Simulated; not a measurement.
# N₂ on a Si(100) slab cut from the P6_3/mmc phase: a line through a two-coordinate scan, part 2 of 2

One line of a two-coordinate grid on N₂ on a Si(100) slab cut from the P6_3/mmc phase (16 atoms of substrate and one adsorbate in a 2 × 1 cell): height of the N2 axis above the plane of Si13 is varied, at distance N17-N18 = 1.531 Å.

DFT PBE, scalar-relativistic, plane waves, PAW.

### 9 Changing settings: scf.algorithm density_mixing, dr2_threshold 1.0e-11, ecutwfc left out

The input, input.yaml:

```yaml
crystal:
  lattice:
    - [7.7021642883, 0.0, 0.0]
    - [0.0, 6.3646813592, 0.0]
    - [0.0, 0.0, 22.252543418]
  atoms:
    - { symbol: Si, position: [0.0, 0.9370679227, 0.179754733] }
    - { symbol: Si, position: [0.5, 0.9370679227, 0.179754733] }
    - { symbol: Si, position: [0.0, 0.5629320773, 0.179754733] }
    - { symbol: Si, position: [0.5, 0.5629320773, 0.179754733] }
    - { symbol: Si, position: [0.25, 0.4370679227, 0.2297135909] }
    - { symbol: Si, position: [0.75, 0.4370679227, 0.2297135909] }
    - { symbol: Si, position: [0.25, 0.0629320773, 0.2297135909] }
    - { symbol: Si, position: [0.75, 0.0629320773, 0.2297135909] }
    - { symbol: Si, position: [0.25, 0.9333044641, 0.3302593493] }
    - { symbol: Si, position: [0.75, 0.9333044641, 0.3302593493] }
    - { symbol: Si, position: [0.25, 0.5666955359, 0.3302593493] }
    - { symbol: Si, position: [0.75, 0.5666955359, 0.3302593493] }
    - { symbol: Si, position: [0.0, 0.4259907503, 0.3708584346] }
    - { symbol: Si, position: [0.5, 0.4259907503, 0.3708584346] }
    - { symbol: Si, position: [0.0, 0.0740092497, 0.3708584346] }
    - { symbol: Si, position: [0.5, 0.0740092497, 0.3708584346] }
    - { symbol: "N", position: [0.0, 0.3057176437, 0.5056744843] }
    - { symbol: "N", position: [0.0, 0.546263857, 0.5056744843] }
kpoints:
  mp_grid: { grid: [4, 4, 1] }
hamiltonian:
  xc: pbe
  pseudopotentials: { kind: paw, paw: { folder: soft_1 } }
scf:
  occupations: { method: gaussian, width: 0.05 }
  algorithm: density_mixing
  convergence: { dr2_threshold: 1.0e-11 }
output:
  forces: true
  eigenvalues: true
efield:
  axis: 3
  dipole_correction: true
  ramp_width: 0.04
```

Run with:

```
> dft run input.yaml --threads 1 --pin off --max-ram 3072MiB --backend cpu --events-out ev --progress --plain --runs-dir out
```

What it wrote:

```text
Warning: RAYON_NUM_THREADS=1 ignored (pool sized by the plan → 1); use --threads N
Engine: dft, aarch64-unknown-linux-gnu
Pseudopotentials: kind: paw
Pseudopotential: Si, paw, valence charge 4, recommended cutoff 420 eV (normal), <dir>
Pseudopotential: N, paw, valence charge 5, recommended cutoff 420 eV (normal), <dir>
Functional definition: PBE
  parameter kappa = 0.804
  parameter beta = 0.06672455060314922
  exchange = pbe_x(kappa = kappa, mu = beta*pi^2/3)
  correlation = pbe_c(beta = beta)
Crystal: 18 atoms, lattice volume = 1090.860 Å³
Basis set: ecut = 420 eV, 21327 PW (Γ), exchange–correlation on 108×90×300 points (8 copies of the dense FFT grid, shifted against one another)
Bands: 55, of which v1, the nominal top of the filled ones, is band 37 counted from 1 (36 counted from 0)
Symmetry: 2 space group operations
Space group: Pm (ITA 6), of the structure as read, at distance tolerance 1.0e-4 Å
k-points: 9 of 16 (time reversal used)
Non-local potential: Si, projectors of the file, l = 0: 2, l = 1: 2, l = 2: 1
Non-local potential: N, projectors of the file, l = 0: 2, l = 1: 2, l = 2: 1
PAW form: soft (Blöchl's): semilocal exchange-correlation on the pseudo side does not see the compensation charge
PAW one-centre angular grid: Si, 110 points (default); XC on 64 Gauss nodes
PAW one-centre angular grid: N, 110 points (default); XC on 64 Gauss nodes
Initial wavefunctions: pseudopotential atomic-orbital guess
Functional: x = pbe(κ = 0.804, μ = 0.2195149727645171), c = pbe(β = 0.06672455060314922)
SCF iter   1: F=—  HF=-10930.083201 eV  |F-HF|=—  |Δ(HF+E_count)|=         —  Δρ=2.61e-2  dr2=9.43e0  ethr=3.10e-3  p=-0.000 e·Å  D=-1.38e-8 V/Å  ΔV_dip=0.00 eV  dr2_dipole=4.72e-4  V_vac-E_F(+/−)=6.09/6.09 eV  ⟨swp⟩=9.4  Hψ=3040  notcnv=0  defer=13
efield: sawtooth ramp at fractional position 0.8227 (placed from the atoms, in the widest stretch of the axis that holds none; the zero of the levels goes with the place), width 0.0400; the density the first Hamiltonian is built on has a dipole p = -0.000 e·Å; the dipole correction subtracts the counter field D = -1.38e-8 V/Å, which shifts the + side's vacuum level by +0.00 eV against the − side's; the planar-averaged density in the ramp window peaks in size at 3.9e-7 e/Å³
preconditioner: auto → LDOS  [metal: Δε(μ)=0.035 eV  Ē_g=7.247 eV  σ=0.050 eV  W_gap=0.37  n_scr=102 (ndim 8)  ℏωp=9.5 eV  f_vac=0.559  D(μ)=6.85/eV (n_scr^D=22)  β→1.0]
SCF iter   2: F=—  HF=-10928.185762 eV  |F-HF|=—  |Δ(HF+E_count)|=    1.90e0  Δρ=1.16e-2  dr2=4.62e0  ethr=3.10e-3  p=-0.118 e·Å  D=-1.95e-2 V/Å  ΔV_dip=0.43 eV  dr2_dipole=1.08e0  V_vac-E_F(+/−)=5.19/4.76 eV  ⟨swp⟩=4.0  Hψ=1098  notcnv=0  defer=100
SCF iter   3: F=—  HF=-10927.783264 eV  |F-HF|=—  |Δ(HF+E_count)|=   4.02e-1  Δρ=2.48e-3  dr2=1.61e-1  ethr=3.10e-3  p=-0.157 e·Å  D=-2.61e-2 V/Å  ΔV_dip=0.58 eV  dr2_dipole=1.80e-5  V_vac-E_F(+/−)=5.49/4.91 eV  ⟨swp⟩=3.3  Hψ=823  notcnv=0  defer=96
SCF iter   4: F=—  HF=-10927.815387 eV  |F-HF|=—  |Δ(HF+E_count)|=   3.21e-2  Δρ=1.23e-3  dr2=3.86e-2  ethr=2.17e-4  p=-0.168 e·Å  D=-2.78e-2 V/Å  ΔV_dip=0.62 eV  dr2_dipole=1.41e-3  V_vac-E_F(+/−)=5.42/4.80 eV  ⟨swp⟩=3.2  Hψ=943  notcnv=0  defer=97
SCF iter   5: F=—  HF=-10927.818570 eV  |F-HF|=—  |Δ(HF+E_count)|=   3.18e-3  Δρ=4.80e-4  dr2=5.69e-3  ethr=5.21e-5  p=-0.173 e·Å  D=-2.87e-2 V/Å  ΔV_dip=0.64 eV  dr2_dipole=1.28e-3  V_vac-E_F(+/−)=5.41/4.77 eV  ⟨swp⟩=2.0  Hψ=699  notcnv=0  defer=97
SCF iter   6: F=—  HF=-10927.820668 eV  |F-HF|=—  |Δ(HF+E_count)|=   2.10e-3  Δρ=3.76e-4  dr2=3.03e-3  ethr=7.69e-6  p=-0.179 e·Å  D=-2.96e-2 V/Å  ΔV_dip=0.66 eV  dr2_dipole=5.28e-4  V_vac-E_F(+/−)=5.40/4.74 eV  ⟨swp⟩=2.1  Hψ=706  notcnv=0  defer=97
SCF iter   7: F=—  HF=-10927.820821 eV  |F-HF|=—  |Δ(HF+E_count)|=   1.52e-4  Δρ=1.43e-4  dr2=7.17e-4  ethr=4.09e-6  p=-0.181 e·Å  D=-3.00e-2 V/Å  ΔV_dip=0.67 eV  dr2_dipole=1.94e-4  V_vac-E_F(+/−)=5.40/4.73 eV  ⟨swp⟩=1.8  Hψ=405  notcnv=0  defer=97
SCF iter   8: F=—  HF=-10927.820841 eV  |F-HF|=—  |Δ(HF+E_count)|=   2.01e-5  Δρ=6.97e-5  dr2=1.59e-4  ethr=9.69e-7  p=-0.183 e·Å  D=-3.04e-2 V/Å  ΔV_dip=0.68 eV  dr2_dipole=1.96e-5  V_vac-E_F(+/−)=5.40/4.73 eV  ⟨swp⟩=1.0  Hψ=398  notcnv=0  defer=97
SCF iter   9: F=—  HF=-10927.820814 eV  |F-HF|=—  |Δ(HF+E_count)|=   2.67e-5  Δρ=2.45e-5  dr2=1.83e-5  ethr=2.15e-7  p=-0.184 e·Å  D=-3.05e-2 V/Å  ΔV_dip=0.68 eV  dr2_dipole=9.65e-7  V_vac-E_F(+/−)=5.41/4.73 eV  ⟨swp⟩=2.4  Hψ=692  notcnv=0  defer=97
SCF iter  10: F=—  HF=-10927.820861 eV  |F-HF|=—  |Δ(HF+E_count)|=   4.69e-5  Δρ=1.18e-5  dr2=4.59e-6  ethr=2.47e-8  p=-0.184 e·Å  D=-3.04e-2 V/Å  ΔV_dip=0.68 eV  dr2_dipole=5.26e-7  V_vac-E_F(+/−)=5.41/4.73 eV  ⟨swp⟩=2.6  Hψ=680  notcnv=0  defer=97
SCF iter  11: F=—  HF=-10927.820900 eV  |F-HF|=—  |Δ(HF+E_count)|=   3.96e-5  Δρ=3.96e-6  dr2=7.17e-7  ethr=6.20e-9  p=-0.183 e·Å  D=-3.04e-2 V/Å  ΔV_dip=0.68 eV  dr2_dipole=6.93e-8  V_vac-E_F(+/−)=5.41/4.73 eV  ⟨swp⟩=2.6  Hψ=732  notcnv=0  defer=97
SCF iter  12: F=—  HF=-10927.820901 eV  |F-HF|=—  |Δ(HF+E_count)|=   9.97e-7  Δρ=1.46e-6  dr2=5.96e-8  ethr=9.69e-10  p=-0.183 e·Å  D=-3.04e-2 V/Å  ΔV_dip=0.68 eV  dr2_dipole=9.46e-9  V_vac-E_F(+/−)=5.41/4.73 eV  ⟨swp⟩=2.0  Hψ=595  notcnv=0  defer=97
SCF iter  13: F=—  HF=-10927.820902 eV  |F-HF|=—  |Δ(HF+E_count)|=   8.38e-7  Δρ=5.75e-7  dr2=1.02e-8  ethr=8.06e-11  p=-0.183 e·Å  D=-3.04e-2 V/Å  ΔV_dip=0.68 eV  dr2_dipole=1.42e-9  V_vac-E_F(+/−)=5.41/4.73 eV  ⟨swp⟩=2.0  Hψ=719  notcnv=0  defer=97
SCF iter  14: F=—  HF=-10927.820903 eV  |F-HF|=—  |Δ(HF+E_count)|=   2.70e-7  Δρ=1.62e-7  dr2=6.53e-10  ethr=1.38e-11  p=-0.183 e·Å  D=-3.04e-2 V/Å  ΔV_dip=0.68 eV  dr2_dipole=9.41e-12  V_vac-E_F(+/−)=5.41/4.73 eV  ⟨swp⟩=2.0  Hψ=615  notcnv=0  defer=97
SCF iter  15: F=—  HF=-10927.820903 eV  |F-HF|=—  |Δ(HF+E_count)|=  5.82e-10  Δρ=7.49e-8  dr2=1.71e-10  ethr=1.00e-12  p=-0.183 e·Å  D=-3.04e-2 V/Å  ΔV_dip=0.68 eV  dr2_dipole=5.21e-12  V_vac-E_F(+/−)=5.41/4.73 eV  ⟨swp⟩=2.3  Hψ=695  notcnv=0  defer=97
SCF iter  16: F=—  HF=-10927.820903 eV  |F-HF|=—  |Δ(HF+E_count)|=   1.17e-8  Δρ=4.21e-8  dr2=3.27e-11  ethr=1.00e-12  p=-0.183 e·Å  D=-3.04e-2 V/Å  ΔV_dip=0.68 eV  dr2_dipole=9.89e-13  V_vac-E_F(+/−)=5.41/4.73 eV  ⟨swp⟩=1.0  Hψ=398  notcnv=0  defer=97
SCF iter  17: F=-10927.820903 eV  HF=-10927.820903 eV  |F-HF|=7.44e-10  |Δ(HF+E_count)|=   3.46e-9  Δρ=2.08e-8  dr2=6.45e-12  ethr=1.00e-12  p=-0.183 e·Å  D=-3.04e-2 V/Å  ΔV_dip=0.68 eV  dr2_dipole=1.09e-13  V_vac-E_F(+/−)=5.41/4.73 eV  ⟨swp⟩=22.3  Hψ=4303  notcnv=0
SCF 1 converged in 17 iterations: F = -10927.820903 eV  dr2 = 6.45e-12
SCF converged after 17 iterations
Free energy (F): -10927.820903 eV
Harris-Foulkes:  -10927.820903 eV  (|F-HF|=7.44e-10)
Internal energy: -10927.809038 eV  (E = F + TS)
E sigma→0 (E₀):  -10927.814970 eV
Entropy (-TS):   -0.011865 eV (-0.659 meV/atom)
Fermi energy:    -1.559331 eV
Dipole field:    D = -0.030417 V/Å  (p = -0.183369 e·Å, saw-weighted, corrected)
Work function:   Φ+ = 5.4061 eV   Φ− = 4.7292 eV
Levels:          The Fermi level and band energies are counted from a zero that moves with the ramp; work functions are not
--- Per-component energies (eV) ---
  E_band       = -500.598543
  E_kinetic    = 860.883723
  E_local      = -16353.897256  (includes V_loc(G=0)·N_el)
  E_nonlocal   = 436.874446
  E_hartree    = 7751.945772
  E_xc         = -1002.976981
  E_vxc        = -887.983561  (∫ρ·V_xc dr)
  E_paw        = -8434.258535  (= ΣΔE_a)
  E_vpaw       = -58.659361  (= ΣTr[D̂ρ^β])
  E_aug_tail   = 0.002065  (compensation charges beyond the density's cutoff)
  E_efield     = 0.002789  (sawtooth field / dipole correction)
  E_vefield    = -1.710099  (∫n·V_field dr)
  E_ewald      = 5813.614939
  E_smearing   = -0.011865  (= −TS)
  E_closure    = -0.000000  (closes the sum)
  Σ components = -10927.820903   (vs F -10927.820903, Δ=0.00e0)
--- Forces (eV/Å), atoms counted from 1 ---
  atom   1  Si     0.00000000    -0.79091615     0.62820687
  atom   2  Si     0.00000000    -0.70193151     0.67090372
  atom   3  Si     0.00000000     0.80849000     0.63751120
  atom   4  Si     0.00000000     0.67268360     0.53128624
  atom   5  Si    -0.02551123    -0.01156384    -0.59529770
  atom   6  Si     0.02551123    -0.01156384    -0.59529770
  atom   7  Si     0.02650511    -0.00924467    -0.63600935
  atom   8  Si    -0.02650511    -0.00924467    -0.63600935
  atom   9  Si    -0.06077049     0.06467909     0.01866532
  atom  10  Si     0.06077049     0.06467909     0.01866532
  atom  11  Si    -0.00085912     0.04178328     0.05300687
  atom  12  Si     0.00085912     0.04178328     0.05300687
  atom  13  Si     0.00000000     0.02278531    -0.23295264
  atom  14  Si     0.00000000    -0.10525531    -0.00025885
  atom  15  Si     0.00000000    -0.18949773     0.18155403
  atom  16  Si     0.00000000     0.09537254    -0.03734520
  atom  17  N      0.00000000    13.35114890    -0.05628249
  atom  18  N      0.00000000   -13.33418825    -0.00335450
  max |Σ_I F_I| component: 1.34e-6 eV/Å
--- Band table (eV; the first three rows and the last of 9) ---
  k-point 0: bands = ["-18.7030", "-13.1334", "-12.0218", "-11.8272", "-11.4694", "-10.8215", "-10.6084", "-9.9019", "-9.5165", "-9.4411", "-9.1276", "-8.8137", "-8.3372", "-7.9552", "-7.2965", "-6.9577", "-5.9364", "-5.8914", "-5.7068", "-5.6278", "-5.4087", "-5.1849", "-5.1406", "-4.8963", "-4.8692", "-4.2623", "-4.1876", "-3.8972", "-3.2519", "-3.1920", "-2.8364", "-2.7729", "-2.6747", "-2.4216", "-2.0642", "-1.7239", "-1.6550", "-1.5715", "-1.2504", "-1.2406", "-1.1644", "-0.3889", "-0.0706", "0.0954", "0.5739", "0.6662", "1.0169", "1.3295", "1.4221", "1.4336", "1.5084", "1.6192", "1.8385", "2.0131", "2.1508"]
  k-point 1: bands = ["-18.7027", "-12.9355", "-12.0277", "-11.6394", "-11.4659", "-11.2888", "-10.5049", "-10.2069", "-10.0098", "-9.8167", "-8.8773", "-8.3072", "-8.0043", "-7.7851", "-7.4859", "-7.4628", "-6.0629", "-5.7333", "-5.4037", "-5.2427", "-5.1874", "-5.1240", "-4.8005", "-4.7221", "-4.2779", "-4.1006", "-3.7077", "-3.6161", "-3.5710", "-3.4599", "-3.0990", "-3.0163", "-2.6475", "-2.5175", "-2.2878", "-2.0583", "-1.7340", "-1.5635", "-1.3586", "-1.2525", "-1.0690", "-0.5524", "-0.2512", "0.0367", "0.1191", "0.3791", "0.7366", "0.8685", "1.2781", "1.4433", "1.5783", "1.7029", "1.8626", "1.9226", "2.2057"]
  k-point 2: bands = ["-18.7023", "-12.4027", "-12.3084", "-12.0264", "-11.1306", "-11.0158", "-10.8541", "-10.6625", "-10.3660", "-9.7346", "-8.5520", "-8.4124", "-8.2302", "-8.1839", "-7.1590", "-7.0031", "-5.7197", "-5.6587", "-5.5857", "-5.2764", "-5.1615", "-4.2677", "-4.2249", "-4.1786", "-3.9706", "-3.9113", "-3.8582", "-3.8368", "-3.6908", "-3.5885", "-3.5787", "-2.6743", "-2.6495", "-2.6270", "-2.5289", "-2.4632", "-2.0762", "-1.4359", "-1.2650", "-1.2304", "-1.0085", "-0.7510", "-0.4480", "0.0361", "0.2105", "0.2522", "0.4155", "0.5226", "0.5978", "0.7618", "0.9087", "1.5153", "1.5380", "1.5414", "1.5925"]
  k-point 8: bands = ["-18.7023", "-12.0443", "-11.8854", "-11.8577", "-11.7972", "-11.7866", "-10.6717", "-10.6398", "-10.5031", "-10.4956", "-7.7278", "-7.6822", "-7.5502", "-7.5371", "-6.3696", "-6.3509", "-6.2982", "-6.2678", "-5.7005", "-5.4116", "-5.2130", "-4.9292", "-4.8476", "-4.7739", "-4.7092", "-4.2194", "-4.2144", "-4.0873", "-4.0771", "-3.5903", "-3.5694", "-3.4614", "-3.4501", "-2.1859", "-2.0578", "-2.0011", "-1.9498", "-1.4015", "-1.3062", "-1.2618", "-1.2514", "-1.0051", "-0.6973", "0.7560", "0.7610", "0.8433", "0.8502", "1.7819", "1.7890", "1.8006", "1.8534", "2.4567", "2.4620", "2.7438", "2.7674"]
```

Wall time 58 s (1 thread of Arm Neoverse V2, shared host); peak memory 1 GiB.

```csv
run,ending,energy change,gap (eV),force (eV/Å),cycles,time
step 8,converged,0,0.00,13.35,12,49 s
variant,converged,0.0 meV/atom,0.00,13.35,17,58 s
```

The changed solver and convergence setting doesn't alter the result here (within 0.5 meV/atom). Cost: 17 SCF cycles against 12.

### 10 The run at (1.531 Å, 3.60 Å)

The input, input.yaml:

```yaml
crystal:
  lattice:
    - [7.7021642883, 0.0, 0.0]
    - [0.0, 6.3646813592, 0.0]
    - [0.0, 0.0, 22.252543418]
  atoms:
    - { symbol: Si, position: [0.0, 0.9370679227, 0.179754733] }
    - { symbol: Si, position: [0.5, 0.9370679227, 0.179754733] }
    - { symbol: Si, position: [0.0, 0.5629320773, 0.179754733] }
    - { symbol: Si, position: [0.5, 0.5629320773, 0.179754733] }
    - { symbol: Si, position: [0.25, 0.4370679227, 0.2297135909] }
    - { symbol: Si, position: [0.75, 0.4370679227, 0.2297135909] }
    - { symbol: Si, position: [0.25, 0.0629320773, 0.2297135909] }
    - { symbol: Si, position: [0.75, 0.0629320773, 0.2297135909] }
    - { symbol: Si, position: [0.25, 0.9333044641, 0.3302593493] }
    - { symbol: Si, position: [0.75, 0.9333044641, 0.3302593493] }
    - { symbol: Si, position: [0.25, 0.5666955359, 0.3302593493] }
    - { symbol: Si, position: [0.75, 0.5666955359, 0.3302593493] }
    - { symbol: Si, position: [0.0, 0.4259907503, 0.3708584346] }
    - { symbol: Si, position: [0.5, 0.4259907503, 0.3708584346] }
    - { symbol: Si, position: [0.0, 0.0740092497, 0.3708584346] }
    - { symbol: Si, position: [0.5, 0.0740092497, 0.3708584346] }
    - { symbol: "N", position: [0.0, 0.3057176437, 0.5326376943] }
    - { symbol: "N", position: [0.0, 0.546263857, 0.5326376943] }
basis:
  ecutwfc: 420
kpoints:
  mp_grid: { grid: [4, 4, 1] }
hamiltonian:
  xc: pbe
  pseudopotentials: { kind: paw, paw: { folder: soft_1 } }
scf:
  occupations: { method: gaussian, width: 0.05 }
output:
  forces: true
  eigenvalues: true
efield:
  axis: 3
  dipole_correction: true
  ramp_width: 0.04
```

Run with:

```
> dft run input.yaml --threads 1 --pin off --max-ram 3072MiB --backend cpu --events-out ev --progress --plain --runs-dir out
```

What it wrote (excerpt; [...] marks lines left out):

```text
[...]
SCF converged after 13 iterations
Free energy (F): -10927.822747 eV
[...]
E sigma→0 (E₀):  -10927.817839 eV
Entropy (-TS):   -0.009815 eV (-0.545 meV/atom)
Fermi energy:    -1.541401 eV
Dipole field:    D = -0.026432 V/Å  (p = -0.159343 e·Å, saw-weighted, corrected)
Work function:   Φ+ = 5.3285 eV   Φ− = 4.7404 eV
Levels:          The Fermi level and band energies are counted from a zero that moves with the ramp; work functions are not
[...]
--- Forces (eV/Å), atoms counted from 1 ---
  atom   1  Si     0.00000000    -0.80973777     0.65151348
  atom   2  Si     0.00000000    -0.77977634     0.66928583
  atom   3  Si     0.00000000     0.81268781     0.65164484
  atom   4  Si     0.00000000     0.76886344     0.61497656
  atom   5  Si    -0.00829889     0.01458353    -0.62467309
  atom   6  Si     0.00829889     0.01458353    -0.62467309
  atom   7  Si     0.01460947    -0.02038969    -0.63164544
  atom   8  Si    -0.01460947    -0.02038969    -0.63164544
[...]
--- Band table (eV; the first three rows and the last of 9) ---
[...]
```

Run time: 47 s. Hardware: 1 thread of Arm Neoverse V2, shared host; peak memory 1 GiB.

Read from this run: work function 5.33 eV (top face), 4.74 eV (bottom face); dipole along +c -0.159 e·Å per cell.

### 11 The line in numbers

This closing draws on all 2 parts.

```
height of the N2 axis above the plane of Si13 (Å)  step  energy (eV)  slope (eV per Å)
                                             1.12     3          7.6             −40.9
                                             1.44     4          0.9              −7.6
                                             1.76     5          0.0               0.2
                                             2.08     6         0.38               1.7
                                             2.60     7          1.1               0.8
                                             3.00     8          1.3               0.1
                                             3.60    10          1.3               0.0
```

Energies count from the lowest point of the line. Slopes come from the forces (and the stress, where the cell changes), not from differences of energies.

```csv
run,outcome
"step 9, run with scf.algorithm density_mixing, dr2_threshold 1.0e-11, ecutwfc left out (against step 8)",0.0 meV/atom
```

In words: The lowest point computed on the line is at 1.76 Å. The highest point computed, at 1.12 Å, lies 7.6 eV above the lowest. This is one cut through a surface in two coordinates; the map's lowest point lies off it. The runs have no spin polarisation; an open-shell atom or a torn bond's fragment regains its moment more than about 2.3 Å from its partners, so points where that holds lie too high, by up to some tenths of an eV; an intact closed-shell molecule is not affected. The final runs have no spin polarisation, so a magnetic state may lie lower. Where forces pass 15 eV/Å atoms stand far too close, the PAW spheres overlap strongly and those numbers are rough.
